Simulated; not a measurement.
# CH₆OSSiSn: a spread of methods and bases

Aim: run CH₆OSSiSn under a spread of inputs, and see what each costs and gives.

Computed with an electronic-structure code, Gaussian basis. Level: the settings change from run to run.

1 further run of the same task is left out (it didn't finish).

### Step 1. The geometry

The structure was relaxed beforehand with PBE0-D4 in a triple-zeta def2 set. Sn takes a core potential in def2 sets; no spin-orbit term is included.

11 atoms, charge 0, spin multiplicity 1.

Atoms are counted from 1 here; the program's logs count them from 0.

Bond lengths: C1–S2 1.814 Å, C1–H6 1.089 Å, C1–H7 1.089 Å, C1–H8 1.089 Å, S2–Sn3 2.414 Å, Sn3–O4 1.993 Å, O4–Si5 1.631 Å, Si5–H9 1.488 Å, Si5–H10 1.493 Å, Si5–H11 1.488 Å. Angles: S2–C1–H6 110.7°, S2–C1–H7 108.5°, S2–C1–H8 108.5°, H6–C1–H7 109.9°, H6–C1–H8 109.9°, H7–C1–H8 109.3°, C1–S2–Sn3 106.2°, S2–Sn3–O4 95.9°, Sn3–O4–Si5 138.3°, O4–Si5–H9 110.3°, O4–Si5–H10 111.3°, O4–Si5–H11 110.3°, H9–Si5–H10 108.1°, H9–Si5–H11 108.6°, H10–Si5–H11 108.2°.

### Step 2. HSE06/x2c-TZVPPall

Options: coordinates scaled by 0.92, D4 dispersion.

File in.yaml:

```yaml
crystal:
  periodic: [false, false, false]
  atoms:
    - {symbol: C, position_ang: [-1.335333, 1.571366, -0.320919]}
    - {symbol: S, position_ang: [-0.502555, 1.734967, -1.757837]}
    - {symbol: Sn, position_ang: [1.060432, 0.157210, -1.749667]}
    - {symbol: O, position_ang: [0.617058, -0.539693, -0.112836]}
    - {symbol: Si, position_ang: [1.075566, -1.639455, 0.798657]}
    - {symbol: H, position_ang: [-0.961073, 0.817112, 0.222034]}
    - {symbol: H, position_ang: [-1.259008, 2.429814, 0.190820]}
    - {symbol: H, position_ang: [-2.299562, 1.394813, -0.530089]}
    - {symbol: H, position_ang: [0.057659, -2.528371, 1.018637]}
    - {symbol: H, position_ang: [2.134231, -2.327632, 0.257384]}
    - {symbol: H, position_ang: [1.472752, -1.122568, 2.002859]}
basis:
  gaussian: {orbitals: x2c-TZVPPall}
hamiltonian: {xc: {name: HSE06}, dispersion: d4}
output: {forces: true}
```

On the command line:

```
$ dft run in.yaml --threads 2 --pin off --events-out ev --progress --plain --max-ram 32768MiB --backend cuda --devices 0, --max-vram 18GiB
```

Output (excerpt; [...] marks lines left out):

```text
Functional definition: HSE06
  name "HSE06"
  cite "Heyd, Scuseria & Ernzerhof, J. Chem. Phys. 118, 8207 (2003) doi:10.1063/1.1564060"
  cite "Krukau, Vydrov, Izmaylov & Scuseria, J. Chem. Phys. 125, 224106 (2006) doi:10.1063/1.2404663"
  cite "Heyd & Scuseria, J. Chem. Phys. 120, 7274 (2004) doi:10.1063/1.1668634"
  cite "Ernzerhof & Perdew, J. Chem. Phys. 109, 3313 (1998) doi:10.1063/1.476928"
  cite "Perdew, Burke & Ernzerhof, Phys. Rev. Lett. 77, 3865 (1996) doi:10.1103/PhysRevLett.77.3865"
  parent pbe
[...]
  # The whole range is PBE's own exchange, as in plane waves. The composition of these papers is wPBEh.
[...]
1962 factors; their error is unknown
127 factors; integrals over basis functions are off by at most 5.3e-7 eV
[...]
mean field -190000.63091866 eV, -6982.3943992075 hartree, gradient 6.7e-5 eV, S^2 0.000000; 0 other end points of the search recorded, 0 dependent functions left out
[...]
reference -190000.63096148 eV, -6982.3944007813 hartree; 50, 50 occupied and 240, 240 virtual orbitals, 1962 factors
Total energy: -190000.90947550 eV, -6982.4046359826 hartree
Relativity: scalar
Atom 0 at    -1.335333     1.571366    -0.320919 Å, force    -0.053222     0.092884    -0.057782 eV/Å
Atom 1 at    -0.502555     1.734967    -1.757837 Å, force    -0.161444     2.694752    -3.632378 eV/Å
Atom 2 at     1.060432     0.157210    -1.749667 Å, force     3.472168    -0.468227    -4.332306 eV/Å
Atom 3 at     0.617058    -0.539693    -0.112836 Å, force    -2.768336     2.826807    -0.046295 eV/Å
Atom 4 at     1.075566    -1.639455     0.798657 Å, force     0.980760    -2.578659     2.277160 eV/Å
Atom 5 at    -0.961073     0.817112     0.222034 Å, force     1.192239    -2.764041     2.246481 eV/Å
Atom 6 at    -1.259008     2.429814     0.190820 Å, force     0.145283     3.195983     2.117732 eV/Å
Atom 7 at    -2.299562     1.394813    -0.530089 Å, force    -3.734608    -0.664744    -0.569861 eV/Å
Atom 8 at     0.057659    -2.528371     1.018637 Å, force    -2.052392    -1.890849     0.516060 eV/Å
Atom 9 at     2.134231    -2.327632     0.257384 Å, force     2.139264    -1.423448    -1.041702 eV/Å
Atom 10 at     1.472752    -1.122568     2.002859 Å, force     0.840288     0.979542     2.522891 eV/Å
Dipole moment:    -0.109454     0.072047     0.055658 e Å
```

It took 5.5 s on 1 × H100 (card shared with other runs) with 2 threads of AMD EPYC 7R13, shared host; peak host memory 0.98 GiB.

Largest force 5.572 eV/Å, dipole 0.68 D.

### Step 3. B3LYP5/def2-SVP

This run has atoms shaken by 0.08 Å, the search for lower states set to full.

File in.yaml:

```yaml
crystal:
  periodic: [false, false, false]
  atoms:
    - {symbol: C, position_ang: [-1.342774, 1.635979, -0.342282]}
    - {symbol: S, position_ang: [-0.557328, 1.966800, -2.024025]}
    - {symbol: Sn, position_ang: [1.152575, 0.068325, -1.936797]}
    - {symbol: O, position_ang: [0.686838, -0.703914, 0.060294]}
    - {symbol: Si, position_ang: [1.248219, -1.909949, 0.920405]}
    - {symbol: H, position_ang: [-1.023016, 0.884887, 0.432937]}
    - {symbol: H, position_ang: [-1.239230, 2.618872, 0.243910]}
    - {symbol: H, position_ang: [-2.600772, 1.423929, -0.691859]}
    - {symbol: H, position_ang: [-0.066752, -2.834039, 1.040879]}
    - {symbol: H, position_ang: [2.345384, -2.603071, 0.242564]}
    - {symbol: H, position_ang: [1.637745, -1.268287, 2.206841]}
basis:
  gaussian: {orbitals: def2-SVP}
hamiltonian: {xc: {name: B3LYP5}}
scf: {lower_state_search: full}
output: {forces: true}
```

On the command line:

```
$ dft run in.yaml --threads 2 --pin off --events-out ev --progress --plain --max-ram 32768MiB --backend cpu
```

Output (excerpt; [...] marks lines left out):

```text
Functional definition: B3LYP5
  name "B3LYP5"
  cite "Stephens, Devlin, Chabalowski & Frisch, J. Phys. Chem. 98, 11623 (1994) doi:10.1021/j100096a001"
  cite "Becke, Phys. Rev. A 38, 3098 (1988) doi:10.1103/PhysRevA.38.3098"
  cite "Lee, Yang & Parr, Phys. Rev. B 37, 785 (1988) doi:10.1103/PhysRevB.37.785"
  cite "Vosko, Wilk & Nusair, Can. J. Phys. 58, 1200 (1980) doi:10.1139/p80-159"
[...]
1250 factors; integrals over basis functions are off by at most 1.1e-3 eV
[...]
mean field -27714.62600206 eV, -1018.4937199276 hartree, gradient 7.0e-5 eV, S^2 0.000000; 0 other end points of the search recorded, 0 dependent functions left out
[...]
reference -27714.62629721 eV, -1018.4937307741 hartree; 36, 36 occupied and 84, 84 virtual orbitals, 1250 factors
Total energy: -27714.62629721 eV, -1018.4937307741 hartree
Atom 0 at    -1.342774     1.635979    -0.342282 Å, force    -3.732430     1.236208    -0.109511 eV/Å
Atom 1 at    -0.557328     1.966800    -2.024025 Å, force     0.743624    -1.430588     1.230484 eV/Å
Atom 2 at     1.152575     0.068325    -1.936797 Å, force    -0.723330    -0.070083     1.359045 eV/Å
Atom 3 at     0.686838    -0.703914     0.060294 Å, force    -0.348722     3.028249    -3.603312 eV/Å
Atom 4 at     1.248219    -1.909949     0.920405 Å, force    -1.672973    -1.633573     1.331808 eV/Å
Atom 5 at    -1.023016     0.884887     0.432937 Å, force     0.248546    -0.143265    -1.475206 eV/Å
Atom 6 at    -1.239230     2.618872     0.243910 Å, force    -0.589241    -0.943782    -0.928560 eV/Å
Atom 7 at    -2.600772     1.423929    -0.691859 Å, force     3.685561     0.695888     1.545852 eV/Å
Atom 8 at    -0.066752    -2.834039     1.040879 Å, force     1.553060     0.330526     0.303865 eV/Å
Atom 9 at     2.345384    -2.603071     0.242564 Å, force     0.561015    -0.519903    -0.020391 eV/Å
Atom 10 at     1.637745    -1.268287     2.206841 Å, force     0.274889    -0.549677     0.365926 eV/Å
Dipole moment:     0.297454    -0.001949    -0.319334 e Å
```

Wall time 3.6 s (2 threads of AMD EPYC 7R13, shared host); peak memory 0.31 GiB.

Largest force 4.720 eV/Å, dipole 2.10 D.

### Step 4. PBE-QIDH/def2-SVPD

This run has high accuracy.

File in.yaml:

```yaml
crystal:
  periodic: [false, false, false]
  atoms:
    - {symbol: C, position_ang: [-1.451449, 1.708006, -0.348825]}
    - {symbol: S, position_ang: [-0.546255, 1.885833, -1.910693]}
    - {symbol: Sn, position_ang: [1.152644, 0.170880, -1.901812]}
    - {symbol: O, position_ang: [0.670715, -0.586623, -0.122647]}
    - {symbol: Si, position_ang: [1.169094, -1.782017, 0.868106]}
    - {symbol: H, position_ang: [-1.044644, 0.888165, 0.241341]}
    - {symbol: H, position_ang: [-1.368487, 2.641102, 0.207413]}
    - {symbol: H, position_ang: [-2.499524, 1.516102, -0.576183]}
    - {symbol: H, position_ang: [0.062673, -2.748229, 1.107214]}
    - {symbol: H, position_ang: [2.319816, -2.530035, 0.279766]}
    - {symbol: H, position_ang: [1.600817, -1.220183, 2.177021]}
basis:
  gaussian: {orbitals: def2-SVPD}
hamiltonian: {xc: {name: PBE-QIDH}}
accuracy: high
```

Same command.

Output (excerpt; [...] marks lines left out):

```text
Functional definition: PBE-QIDH
  name "PBE-QIDH"
  cite "Brémond, Sancho-García, Pérez-Jiménez & Adamo, J. Chem. Phys. 141, 031101 (2014) doi:10.1063/1.4890314"
  cite "Perdew, Burke & Ernzerhof, Phys. Rev. Lett. 77, 3865 (1996) doi:10.1103/PhysRevLett.77.3865"
[...]
3582 factors; integrals over basis functions are off by at most 3.8e-9 eV
[...]
mean field -27689.32125945 eV, -1017.5637877887 hartree, gradient 5.0e-8 eV, S^2 0.000000; 0 other end points of the search recorded, 0 dependent functions left out
16 core orbitals not correlated: weight in the atoms' cores, before any rotation towards them, 1.000 or more for the frozen orbitals, at most 0.000 for the correlated occupied ones
reference -27689.32126119 eV, -1017.5637878527 hartree; 20, 20 occupied and 138, 138 virtual orbitals, 3582 factors
second order -21.70460928 eV of doubles, -0.00000000 eV of singles
Total energy: -27696.55613095 eV, -1017.8296644124 hartree
```

It took 26 s on 2 threads of AMD EPYC 7R13, shared host; peak memory 1.1 GiB.

### Step 5. HSE06/def2-TZVP

This run has charge +1, multiplicity 2, restricted open-shell orbitals, D3(BJ) with three-body dispersion.

in.yaml, as its differences from that of step 4:

```diff
@@ -15,4 +15,5 @@
 basis:
-  gaussian: {orbitals: def2-SVPD}
-hamiltonian: {xc: {name: PBE-QIDH}}
-accuracy: high
+  gaussian: {orbitals: def2-TZVP}
+total_charge: 1
+magnetization: {spin_polarized: false, initial_magnetization: 1}
+hamiltonian: {xc: {name: HSE06}, dispersion: d3bjatm}
```

Same command.

Output (excerpt; [...] marks lines left out):

```text
Functional definition: HSE06
  name "HSE06"
  cite "Heyd, Scuseria & Ernzerhof, J. Chem. Phys. 118, 8207 (2003) doi:10.1063/1.1564060"
  cite "Krukau, Vydrov, Izmaylov & Scuseria, J. Chem. Phys. 125, 224106 (2006) doi:10.1063/1.2404663"
  cite "Heyd & Scuseria, J. Chem. Phys. 120, 7274 (2004) doi:10.1063/1.1668634"
  cite "Ernzerhof & Perdew, J. Chem. Phys. 109, 3313 (1998) doi:10.1063/1.476928"
  cite "Perdew, Burke & Ernzerhof, Phys. Rev. Lett. 77, 3865 (1996) doi:10.1103/PhysRevLett.77.3865"
  parent pbe
[...]
  # The whole range is PBE's own exchange, as in plane waves. The composition of these papers is wPBEh.
[...]
1595 factors; their error is unknown
106 factors; integrals over basis functions are off by at most 6.6e-7 eV
[...]
mean field -27710.97020769 eV, -1018.3593719623 hartree, gradient 1.9e-6 eV, S^2 0.750000; 9 other end points of the search recorded, 0 dependent functions left out
reference -27710.97025921 eV, -1018.3593738557 hartree; 36, 35 occupied and 186, 187 virtual orbitals, 1595 factors
Total energy: -27711.21333335 eV, -1018.3683066657 hartree
```

It took 98 s on 2 threads of AMD EPYC 7R13, shared host; peak memory 1.4 GiB.

[end of part 1 of 2]
